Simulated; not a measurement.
**F3GeH3Si: inputs that go wrong**

Aim: try 3 inputs for F3GeH3Si as typed, read how each ends, and find what has to change.

The runs use an electronic-structure code, Gaussian basis; the settings change from run to run.

## 1. The relaxed structure

The structure was relaxed beforehand with PBE0-D4 in a triple-zeta def2 set.

SMILES `[F][Ge]([F])([F])[SiH3]`, 8 atoms, charge 0, spin multiplicity 1.

Atoms are counted from 1 here; the program's logs count them from 0.

Bond lengths: F1–Ge2 1.719 Å, Ge2–F3 1.719 Å, Ge2–F4 1.719 Å, Ge2–Si5 2.380 Å, Si5–H6 1.480 Å, Si5–H7 1.480 Å, Si5–H8 1.480 Å. Angles: F1–Ge2–F3 104.8°, F1–Ge2–F4 104.8°, F1–Ge2–Si5 113.8°, F3–Ge2–F4 104.8°, F3–Ge2–Si5 113.8°, F4–Ge2–Si5 113.9°, Ge2–Si5–H6 107.0°, Ge2–Si5–H7 107.0°, Ge2–Si5–H8 107.0°, H6–Si5–H7 111.8°, H6–Si5–H8 111.8°, H7–Si5–H8 111.8°.

Geometry (Å):

```csv
atom,x (Å),y (Å),z (Å)
F1,1.3962,-1.0753,1.6079
Ge2,0.4554,-0.9888,0.1712
F3,-0.6991,-2.2537,0.3253
F4,1.5144,-1.5107,-1.0788
Si5,-0.5117,1.1508,-0.2174
H6,-1.3851,1.4478,0.9402
H7,0.6040,2.1173,-0.3268
H8,-1.2823,1.0553,-1.4775
```

## 2. Attempt 1

in.yaml reads:

```yaml
crystal:
  periodic: [false, false, false]
  atoms:
    - {symbol: F, position_ang: [1.396158, -1.075252, 1.607916]}
    - {symbol: Ge, position_ang: [0.455431, -0.988792, 0.171229]}
    - {symbol: F, position_ang: [-0.699058, -2.253687, 0.325275]}
    - {symbol: F, position_ang: [1.514445, -1.510650, -1.078835]}
    - {symbol: Si, position_ang: [-0.511669, 1.150784, -0.217367]}
    - {symbol: H, position_ang: [-1.385120, 1.447760, 0.940185]}
    - {symbol: H, position_ang: [0.604039, 2.117327, -0.326781]}
    - {symbol: H, position_ang: [-1.282327, 1.055310, -1.477521]}
basis:
  gaussian: {orbitals: cc-pVTZ}
magnetization: {spin_polarized: true, initial_magnetization: 8}
hamiltonian: {xc: {name: r2SCAN0}, dispersion: d4}
output: {forces: true}
```

The run is started by

```sh
$ dft run in.yaml --threads 4 --pin off --events-out ev --progress --plain --max-ram 10444MiB
```

The program printed:

```text
Functional definition: r2SCAN0
  name "r2SCAN0"
  cite "Bursch, Neugebauer, Ehlert & Grimme, J. Chem. Phys. 156, 134105 (2022) doi:10.1063/5.0086040"
  cite "Furness, Kaplan, Ning, Perdew & Sun, J. Phys. Chem. Lett. 11, 8208 (2020) doi:10.1021/acs.jpclett.0c02405"
  cite "Furness, Kaplan, Ning, Perdew & Sun, J. Phys. Chem. Lett. 11, 9248 (2020) doi:10.1021/acs.jpclett.0c03077"
  parent r2scan
  parameter a = 0.25
  parameter k0 = 0.174
  parameter k1 = 0.065
  parameter a1 = 4.9479
  exchange = (1 - a)*r2scan_x(k0 = k0, k1 = k1, a1 = a1) + a*exact_x
  correlation = r2scan_c
1316 factors; their error is unknown
mean field evaluation 1: about -72565.2011 eV, gradient 1.8e1 eV
mean field evaluation 2: about -72566.4117 eV, gradient 1.5e1 eV
mean field evaluation 4: about -72567.1062 eV, gradient 2.2e0 eV
mean field evaluation 8: about -72567.1384 eV, gradient 2.6e-1 eV
mean field evaluation 16: about -72567.3750 eV, gradient 1.8e-3 eV
mean field evaluation 32: about -72567.3750 eV, gradient 1.1e-5 eV
mean field -72567.37502562 eV, -2666.8018442581 hartree, gradient 1.1e-5 eV, S^2 20.018510; 6 other end points of the search recorded, 0 dependent functions left out
the calculation of the forces begins
reference -72567.37503986 eV, -2666.8018447813 hartree; 42, 34 occupied and 167, 175 virtual orbitals, 1316 factors
Total energy: -72567.42180754 eV, -2666.8035634621 hartree
Atom 0 at     1.396158    -1.075252     1.607916 Å, force     2.384323    -1.081725     3.185074 eV/Å
Atom 1 at     0.455431    -0.988792     0.171229 Å, force    -1.608771     3.546912    -0.645142 eV/Å
Atom 2 at    -0.699058    -2.253687     0.325275 Å, force    -2.015334    -3.552507     0.485913 eV/Å
Atom 3 at     1.514445    -1.510650    -1.078835 Å, force     2.634215    -1.997906    -2.465532 eV/Å
Atom 4 at    -0.511669     1.150784    -0.217367 Å, force     0.705379    -1.560676     0.283495 eV/Å
Atom 5 at    -1.385120     1.447760     0.940185 Å, force    -3.423054     1.186955     4.513924 eV/Å
Atom 6 at     0.604039     2.117327    -0.326781 Å, force     4.346303     3.804152    -0.433011 eV/Å
Atom 7 at    -1.282327     1.055310    -1.477521 Å, force    -3.023061    -0.345206    -4.924720 eV/Å
Dipole moment:    -0.035759     0.080138    -0.014592 e Å
```

Run time: 48 s. Hardware: 4 threads of Arm Neoverse V1, shared host; peak memory 1.3 GiB.

**Diagnosis.** The run converged, but a converged run isn't a right one. The spin is set far too high for this molecule. It asks for 8 unpaired electrons; the ground state has 0. Its energy belongs to an excited spin state, not the ground state. Cure: set initial_magnetization back to that of the ground state.

## 3. Attempt 2

in.yaml reads:

```yaml
crystal:
  periodic: [false, false, false]
  atoms:
    - {symbol: F, position_ang: [3.156635, -2.282859, 3.586351]}
    - {symbol: Ge, position_ang: [1.021289, -2.213738, 0.460778]}
    - {symbol: F, position_ang: [-1.573900, -4.969776, 0.814959]}
    - {symbol: F, position_ang: [3.460722, -3.320596, -2.312463]}
    - {symbol: Si, position_ang: [-1.130228, 2.585258, -0.532383]}
    - {symbol: H, position_ang: [-3.115942, 3.172366, 2.051415]}
    - {symbol: H, position_ang: [1.393107, 4.567058, -0.620124]}
    - {symbol: H, position_ang: [-2.872526, 2.251325, -3.187106]}
basis:
  gaussian: {orbitals: pcseg-2}
hamiltonian: {xc: {name: revPBE0}, dispersion: d3bj}
```

Launched as before.

The program printed:

```text
Functional definition: revPBE0
  name "revPBE0"
  cite "Zhang & Yang, Phys. Rev. Lett. 80, 890 (1998) doi:10.1103/PhysRevLett.80.890"
  cite "Adamo & Barone, J. Chem. Phys. 110, 6158 (1999) doi:10.1063/1.478522"
  cite "Perdew, Burke & Ernzerhof, Phys. Rev. Lett. 77, 3865 (1996) doi:10.1103/PhysRevLett.77.3865"
  parameter a = 0.25
  parameter kappa = 1.245
  parameter beta = 0.06672455060314922
  exchange = (1 - a)*pbe_x(kappa = kappa, mu = beta*pi^2/3) + a*exact_x
  correlation = pbe_c(beta = beta)
1311 factors; their error is unknown
mean field evaluation 1: about -72540.3452 eV, gradient 9.2e1 eV
mean field evaluation 2: about -71346.5591 eV, gradient 3.0e2 eV
mean field evaluation 4: about -72255.6781 eV, gradient 1.7e2 eV
mean field evaluation 8: about -72561.3195 eV, gradient 2.5e1 eV
mean field evaluation 16: about -72564.2981 eV, gradient 1.5e-2 eV
mean field evaluation 32: about -72532.4053 eV, gradient 7.9e1 eV
mean field evaluation 64: about -72564.2384 eV, gradient 1.1e0 eV
mean field evaluation 96: about -72561.4292 eV, gradient 1.4e1 eV
mean field evaluation 128: about -72564.2681 eV, gradient 3.6e-1 eV
mean field -72564.29805789 eV, -2666.6887677797 hartree, gradient 3.5e-6 eV, S^2 0.000000; 10 other end points of the search recorded, 0 dependent functions left out
reference -72564.29813282 eV, -2666.6887705334 hartree; 38, 38 occupied and 171, 171 virtual orbitals, 1311 factors
Total energy: -72564.44053241 eV, -2666.6940036216 hartree
```

It took 35 s on 4 threads of Arm Neoverse V1, shared host; peak memory 0.69 GiB.

**Diagnosis.** It ended without an error, which proves nothing about the input. The geometry is stretched to more than twice its size. The shortest distance is 3.19 Å (Si5–H8), against 1.48 Å in the relaxed molecule. Its coordinates are also moved off the relaxed structure. Its energy is no property of the relaxed molecule. To mend it, use the relaxed coordinates.

## 4. Attempt 3

in.yaml reads:

```yaml
crystal:
  periodic: [false, false, false]
  atoms:
    - {symbol: F, position_ang: [1.422482, -1.059508, 1.583765]}
    - {symbol: Ge, position_ang: [0.422881, -0.969165, 0.196147]}
    - {symbol: F, position_ang: [-0.711866, -2.323865, 0.302788]}
    - {symbol: F, position_ang: [1.548385, -1.495217, -1.092827]}
    - {symbol: Si, position_ang: [-0.542595, 1.222422, -0.216208]}
    - {symbol: H, position_ang: [-1.425926, 1.384371, 0.951878]}
    - {symbol: H, position_ang: [0.615059, 2.155663, -0.315493]}
    - {symbol: H, position_ang: [-1.281499, 1.038777, -1.513801]}
basis:
  gaussian: {orbitals: pcseg-2}
hamiltonian: {xc: {name: TPSS}}
scf: {lower_state_search: full}
output: {forces: true}
```

Launched as before.

The program printed:

```text
Error: YAML parse error: error: line 14 column 19: hamiltonian.xc: no functional is named "TPSS"; the names, which are not case-sensitive, are SVWN5, SPW92, PBE, PBE0, PBEsol, revPBE, revPBE0, RPBE, rPW86-PBE, HSE06, wPBEh, LC-wPBE, HISS, HF, BLYP, B3LYP, B3LYP5, BHLYP, CAM-B3LYP, r2SCAN, r2SCANh, r2SCAN0, r2SCAN50, B97, wB97, wB97X, wB97X-V, B97M-V, wB97M-V, B2PLYP, B2GP-PLYP, PBE0-DH, PBE-QIDH
  --> <input>:14:19
   |
12 | basis:
13 |   gaussian: {orbitals: pcseg-2}
14 | hamiltonian: {xc: {name: TPSS}}
   |                   ^ hamiltonian.xc: no functional is named "TPSS"; the names, which are not case-sensitive, are SVWN5, SPW92, PBE, PBE0, PBEsol, revPBE, revPBE0, RPBE, rPW86-PBE, HSE06, wPBEh, LC-wPBE, HISS, HF, BLYP, B3LYP, B3LYP5, BHLYP, CAM-B3LYP, r2SCAN, r2SCANh, r2SCAN0, r2SCAN50, B97, wB97, wB97X, wB97X-V, B97M-V, wB97M-V, B2PLYP, B2GP-PLYP, PBE0-DH, PBE-QIDH
15 | scf: {lower_state_search: full}
16 | output: {forces: true}
   |
```

Run time: 0.05 s. Hardware: 4 threads of Arm Neoverse V1, shared host.

Diagnosis: Refused before any calculation. The method's name isn't one that the program takes here. Its coordinates are also moved off the relaxed structure. Fix: name a functional that the program knows.

## 5. How the tries ended

```
attempt            level      ended                                                    cause    time
      1  r2SCAN0/cc-pVTZ  converged           the spin is set far too high for this molecule    48 s
      2  revPBE0/pcseg-2  converged    the geometry is stretched to more than twice its size    35 s
      3     TPSS/pcseg-2    refused  the method's name isn't one that the program takes here  0.05 s
```

**Reading.** 2 converged, 1 refused. A refusal costs next to no computing time. The dangerous case is the input that converges on a wrong geometry, charge, spin, basis or grid: often only a look at the input shows it.
